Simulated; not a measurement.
# CuO: a scan of the volume, part 2 of 2

Aim, for CuO: follow the energy without spin against volume.

DFT r2SCAN+U, scalar-relativistic, plane waves, PAW. Earlier steps stand in the parts before.

## 7. V/V0 = 1, start: no spin polarisation

The input, input.yaml:

```yaml
crystal:
  lattice:
    - [2.34465, -1.7134, 0.0]
    - [2.34465, 1.7134, 0.0]
    - [-0.86055, 0.0, 5.05944]
  atoms:
    - { symbol: Cu, position: [0.0032, 0.4968, 0.0] }
    - { symbol: Cu, position: [0.4968, 0.0032, 0.5] }
    - { symbol: O, position: [0.5714, 0.4056, 0.2537] }
    - { symbol: O, position: [0.4056, 0.5714, 0.7537] }
basis:
  ecutwfc: 500
kpoints:
  mp_grid: { grid: [10, 10, 6] }
hamiltonian:
  xc: r2scan
  hubbard: { sites: [{ species: Cu, l: d, u_eff: 4.0 }] }
scf:
  occupations: { method: gaussian, width: 0.02 }
output:
  forces: true
  stress: true
  eigenvalues: true
  write_density: true
  write_potential: true
  elf: true
  volumetric_format: npy
```

Command:

```sh
> dft run input.yaml --threads 1 --pin off --max-ram 2560MiB --backend cpu --events-out ev --progress --plain --runs-dir out
```

Standard output, shortened:

```text
Warning: RAYON_NUM_THREADS=1 ignored (pool sized by the plan → 1); use --threads N
Cu: projections on atomic orbitals take those of the free atom [Ne] 3s2 3p6 3d10 4s1, of charge +0.00 (hamiltonian.pseudopotentials.projection_atoms); the dataset's partial waves leave at most 2.0e-6 of an orbital's norm unspanned inside its sphere
O: projections on atomic orbitals take those of the free atom [He] 2s2 2p4, of charge +0.00 (hamiltonian.pseudopotentials.projection_atoms); the dataset's partial waves leave at most 1.9e-8 of an orbital's norm unspanned inside its sphere
[...]
Pseudopotentials: kind: paw
Pseudopotential: Cu, paw, valence charge 19, recommended cutoff 500 eV (meta_gga), Cu.paw
Pseudopotential: O, paw, valence charge 6, recommended cutoff 500 eV (meta_gga), O.paw
Functional definition: r2SCAN
[...]
Crystal: 4 atoms, lattice volume = 40.651 Å³
[...]
SCF iter  10: F=-14395.337212 eV  HF=-14395.337212 eV  |F-HF|=1.12e-9  |Δ(HF+E_count)|=   2.74e-8  Δρ=3.92e-6  dr2=5.80e-9  dr2_τ=1.56e-10  ethr=2.00e-10  ⟨swp⟩=10.5  Hψ=31166  notcnv=0
[...]
SCF converged after 10 iterations
Free energy (F): -14395.337212 eV
[...]
E sigma→0 (E₀):  -14395.336987 eV
Entropy (-TS):   -0.000451 eV (-0.113 meV/atom)
Fermi energy:    11.536550 eV
[...]
--- Forces (eV/Å), atoms counted from 1 ---
  atom   1  Cu    -0.64627969     0.36105306     0.26291213
  atom   2  Cu    -0.64627969    -0.36105306     0.26291213
  atom   3  O      0.64627543     0.23924949    -0.26290560
  atom   4  O      0.64627543    -0.23924949    -0.26290560
[...]
--- Stress (GPa, compression-positive) ---
        0.503605      -0.000000      -1.526314
       -0.000000       0.944315       0.000000
       -1.526313       0.000000      -0.366813
  P = ⅓ Tr σ = 0.3604 GPa (3.604 kbar)
--- Band table (eV; the first three rows and the last of 172) ---
[...]
Occupation matrices written to <dir>
```

Wall time 60 s (1 thread of Intel Xeon Platinum 8259CL at 2.50GHz (Skylake/Cascade Lake), shared host); peak memory 0.73 GiB.

The maps below are laid out on this run's own conventional cell (a, b, c = 4.689, 3.427, 5.132 Å).

Density in a lattice plane of the grid's cell (edges 4.69 and 5.13 Å, at 0.247 of the third edge), which holds Cu.

Ten even steps from ' ' (0.06 e/Å³) to '@' (53.32 e/Å³):
```
      ..--++++::                            
        ......                              
                                            
                                            
                                            
                                            
                                            
                                ......      
                              ::++++--..    
                            ..==@@@@==..    
                            ..--++++::      
                              ......        
                                            
                                            
                                            
                                            
                                            
          ......                            
        ::++++--..                          
      ..==@@@@==..                          
```
Columns run along the first of these edges and rows up along the second, over one cell in 22 and 20 even steps from the bottom left corner. Atoms in the plane (fractional): Cu at (0.25, 0.00), Cu at (0.75, 0.50).

ELF in the same plane.

Ten even steps from ' ' (0.03) to '@' (0.87):
```
  ....--++%%##==::......::....              
    ..::------::....--++++==--..            
....  ..........::++##%%%%##++::          ..
::....      ..::++%%@@@@@@%%**--..      ..::
::::..      ..==##@@@@@@@@%%**--..    ....::
::....      ::++##%%@@@@@@##==..        ....
....        ..==**%%%%%%##==................
              ::--++++++::....::------::....
                ....::......::==##%%++--::..
                        ..::--##@@@@##--::..
..::....                ....--++%%##==::....
++++==--..                ..::------::....--
%%%%##++::        ........  ..........::++##
@@@@%%**--..      ..::::::..      ..::++%%@@
@@@@%%**--      ..::----::..      ..==##@@@@
@@@@##==..        ..::::::..      ::==##%%@@
%%##==....................        ..--**##%%
==::....::------::....              ::--++++
..  ..::==##%%++--....                ....::
  ..::--##@@@@##--::..                      
```
Columns run along the first of these edges and rows up along the second, over one cell in 22 and 20 even steps from the bottom left corner. Atoms in the plane (fractional): Cu at (0.25, 0.00), Cu at (0.75, 0.50).

Both are smooth fields of the valence electrons: close to the nuclei they are not physical.

Maxima of ELF outside the ion cores: 0.84 in the shell around O, 0.6 Å from O; 0.84 on the O–Cu line, 0.6 Å from O.

Result: -3598.8342 eV/atom at zero smearing, pressure 0.36 GPa, largest force 0.786 eV/Å and no gap on the mesh. The log warns that the count of filled bands differs between k-points.

## 8. V/V0 = 1.04, start: no spin polarisation

Changes to input.yaml since step 7:

```diff
@@ -2,5 +2,5 @@
   lattice:
-    - [2.34465, -1.7134, 0.0]
-    - [2.34465, 1.7134, 0.0]
-    - [-0.86055, 0.0, 5.05944]
+    - [2.3755041962, -1.7359473225, 0.0]
+    - [2.3755041962, 1.7359473225, 0.0]
+    - [-0.871874325, 0.0, 5.1260192141]
   atoms:
@@ -23,5 +23 @@
   eigenvalues: true
-  write_density: true
-  write_potential: true
-  elf: true
-  volumetric_format: npy
```

Command:

```sh
> dft run input.yaml --threads 1 --pin off --max-ram 2560MiB --backend cpu --events-out ev --progress --plain --runs-dir out
```

Standard output, shortened:

```text
Warning: RAYON_NUM_THREADS=1 ignored (pool sized by the plan → 1); use --threads N
Cu: projections on atomic orbitals take those of the free atom [Ne] 3s2 3p6 3d10 4s1, of charge +0.00 (hamiltonian.pseudopotentials.projection_atoms); the dataset's partial waves leave at most 2.0e-6 of an orbital's norm unspanned inside its sphere
O: projections on atomic orbitals take those of the free atom [He] 2s2 2p4, of charge +0.00 (hamiltonian.pseudopotentials.projection_atoms); the dataset's partial waves leave at most 1.9e-8 of an orbital's norm unspanned inside its sphere
[...]
[... 4 set-up lines as earlier in the session ...]
[...]
Crystal: 4 atoms, lattice volume = 42.277 Å³
[...]
SCF iter  10: F=-14395.307072 eV  HF=-14395.307072 eV  |F-HF|=1.07e-9  |Δ(HF+E_count)|=   2.61e-8  Δρ=4.51e-6  dr2=8.13e-9  dr2_τ=2.04e-10  ethr=2.00e-10  ⟨swp⟩=7.6  Hψ=18553  notcnv=0
[...]
SCF converged after 10 iterations
Free energy (F): -14395.307072 eV
[...]
E sigma→0 (E₀):  -14395.306849 eV
Entropy (-TS):   -0.000447 eV (-0.112 meV/atom)
Fermi energy:    10.757870 eV
[...]
--- Forces (eV/Å), atoms counted from 1 ---
  atom   1  Cu    -0.55990303     0.29682974     0.22370862
  atom   2  Cu    -0.55990303    -0.29682974     0.22370862
  atom   3  O      0.55989552     0.35361770    -0.22370223
  atom   4  O      0.55989552    -0.35361770    -0.22370223
[...]
--- Stress (GPa, compression-positive) ---
       -6.239240       0.000000      -0.543877
        0.000000      -3.961541       0.000000
       -0.543879       0.000000      -7.976223
  P = ⅓ Tr σ = -6.0590 GPa (-60.590 kbar)
--- Band table (eV; the first three rows and the last of 172) ---
[...]
Occupation matrices written to <dir>
```

It took 52 s on 1 thread of Intel Xeon Platinum 8259CL at 2.50GHz (Skylake/Cascade Lake), shared host; peak memory 0.74 GiB.

Read-out: -3598.8267 eV/atom at zero smearing, pressure -6.06 GPa, largest force 0.699 eV/Å and no gap on the mesh. The log warns that the count of filled bands differs between k-points.

## 9. V/V0 = 1.1, start: no spin polarisation

Changes to input.yaml since step 8:

```diff
@@ -2,5 +2,5 @@
   lattice:
-    - [2.3755041962, -1.7359473225, 0.0]
-    - [2.3755041962, 1.7359473225, 0.0]
-    - [-0.871874325, 0.0, 5.1260192141]
+    - [2.4203355727, -1.7687087498, 0.0]
+    - [2.4203355727, 1.7687087498, 0.0]
+    - [-0.8883286534, 0.0, 5.2227593073]
   atoms:
```

Command:

```sh
> dft run input.yaml --threads 1 --pin off --max-ram 2560MiB --backend cpu --events-out ev --progress --plain --runs-dir out
```

Standard output, shortened:

```text
Warning: RAYON_NUM_THREADS=1 ignored (pool sized by the plan → 1); use --threads N
Cu: projections on atomic orbitals take those of the free atom [Ne] 3s2 3p6 3d10 4s1, of charge +0.00 (hamiltonian.pseudopotentials.projection_atoms); the dataset's partial waves leave at most 2.0e-6 of an orbital's norm unspanned inside its sphere
O: projections on atomic orbitals take those of the free atom [He] 2s2 2p4, of charge +0.00 (hamiltonian.pseudopotentials.projection_atoms); the dataset's partial waves leave at most 1.9e-8 of an orbital's norm unspanned inside its sphere
[...]
[... 4 set-up lines as earlier in the session ...]
[...]
Crystal: 4 atoms, lattice volume = 44.716 Å³
[...]
SCF iter  10: F=-14395.156457 eV  HF=-14395.156457 eV  |F-HF|=4.37e-10  |Δ(HF+E_count)|=   2.09e-8  Δρ=4.95e-6  dr2=1.06e-8  dr2_τ=2.38e-10  ethr=2.00e-10  ⟨swp⟩=7.6  Hψ=19304  notcnv=0
[...]
SCF converged after 10 iterations
Free energy (F): -14395.156457 eV
[...]
E sigma→0 (E₀):  -14395.156246 eV
Entropy (-TS):   -0.000423 eV (-0.106 meV/atom)
Fermi energy:    9.695966 eV
[...]
--- Forces (eV/Å), atoms counted from 1 ---
  atom   1  Cu    -0.44986150     0.21548438     0.17410142
  atom   2  Cu    -0.44986150    -0.21548438     0.17410142
  atom   3  O      0.44985100     0.49258981    -0.17409964
  atom   4  O      0.44985100    -0.49258981    -0.17409964
[...]
--- Stress (GPa, compression-positive) ---
      -13.859700       0.000000       0.587812
        0.000000      -9.503400       0.000000
        0.587811       0.000000     -16.569259
  P = ⅓ Tr σ = -13.3108 GPa (-133.108 kbar)
--- Band table (eV; the first three rows and the last of 172) ---
[...]
Occupation matrices written to <dir>
```

Run time: 55 s. Hardware: 1 thread of Intel Xeon Platinum 8259CL at 2.50GHz (Skylake/Cascade Lake), shared host; peak memory 0.76 GiB.

Result: -3598.7891 eV/atom at zero smearing, pressure -13.31 GPa, largest force 0.689 eV/Å and no gap on the mesh. The log warns that the count of filled bands differs between k-points.

## 10. V/V0 = 1.18, start: no spin polarisation

Changes to input.yaml since step 9:

```diff
@@ -2,5 +2,5 @@
   lattice:
-    - [2.4203355727, -1.7687087498, 0.0]
-    - [2.4203355727, 1.7687087498, 0.0]
-    - [-0.8883286534, 0.0, 5.2227593073]
+    - [2.4776427807, -1.8105871411, 0.0]
+    - [2.4776427807, 1.8105871411, 0.0]
+    - [-0.9093619495, 0.0, 5.3464205704]
   atoms:
```

Command:

```sh
> dft run input.yaml --threads 1 --pin off --max-ram 2560MiB --backend cpu --events-out ev --progress --plain --runs-dir out
```

Standard output, shortened:

```text
Warning: RAYON_NUM_THREADS=1 ignored (pool sized by the plan → 1); use --threads N
Cu: projections on atomic orbitals take those of the free atom [Ne] 3s2 3p6 3d10 4s1, of charge +0.00 (hamiltonian.pseudopotentials.projection_atoms); the dataset's partial waves leave at most 2.0e-6 of an orbital's norm unspanned inside its sphere
O: projections on atomic orbitals take those of the free atom [He] 2s2 2p4, of charge +0.00 (hamiltonian.pseudopotentials.projection_atoms); the dataset's partial waves leave at most 1.9e-8 of an orbital's norm unspanned inside its sphere
[...]
[... 4 set-up lines as earlier in the session ...]
[...]
Crystal: 4 atoms, lattice volume = 47.968 Å³
[...]
SCF iter  10: F=-14394.815800 eV  HF=-14394.815800 eV  |F-HF|=1.40e-10  |Δ(HF+E_count)|=   1.20e-8  Δρ=5.72e-6  dr2=1.62e-8  dr2_τ=3.91e-10  ethr=2.00e-10  ⟨swp⟩=7.8  Hψ=20716  notcnv=0
[...]
SCF converged after 10 iterations
Free energy (F): -14394.815800 eV
[...]
E sigma→0 (E₀):  -14394.815568 eV
Entropy (-TS):   -0.000463 eV (-0.116 meV/atom)
Fermi energy:    8.454438 eV
[...]
--- Forces (eV/Å), atoms counted from 1 ---
  atom   1  Cu    -0.33136226     0.12969174     0.12105093
  atom   2  Cu    -0.33136226    -0.12969174     0.12105093
  atom   3  O      0.33134995     0.62934938    -0.12105280
  atom   4  O      0.33134995    -0.62934938    -0.12105280
[...]
--- Stress (GPa, compression-positive) ---
      -20.620389      -0.000000       1.632006
       -0.000000     -14.412579      -0.000000
        1.632009      -0.000000     -24.185518
  P = ⅓ Tr σ = -19.7395 GPa (-197.395 kbar)
--- Band table (eV; the first three rows and the last of 172) ---
[...]
Occupation matrices written to <dir>
```

It took 54 s on 1 thread of Intel Xeon Platinum 8259CL at 2.50GHz (Skylake/Cascade Lake), shared host; peak memory 0.78 GiB.

Read-out: -3598.7039 eV/atom at zero smearing, pressure -19.74 GPa, largest force 0.721 eV/Å and no gap on the mesh. The log warns that the count of filled bands differs between k-points.

## 11. Summary: the volume

The cell is scaled evenly at fixed fractional positions; V0 is the volume of the base cell. Start: no spin polarisation.

```tsv
V/V0	energy above the lowest (meV/atom)	pressure (GPa)
0.80	350	67.3
0.86	151	38.7
0.92	44.4	18.5
0.96	10.7	8.4
1.00	0.00	0.4
1.04	7.53	-6.1
1.10	45.2	-13.3
1.18	130	-19.7
```

## 12. What came out

This closing draws on all 2 parts.

| quantity | value |
| --- | --- |
| lowest point, start “no spin polarisation” | V/V0 = 1.00 |

**Reading.** For the start “no spin polarisation” the lowest point lies at V/V0 = 1.00. The pressure passes through zero near V/V0 = 1.002, about 10.19 Å³/atom. The base cell is magnetic, so this curve without spin is not the ground state's. Spin polarisation is off in the runs that give these values; a magnetic solution could lie lower.
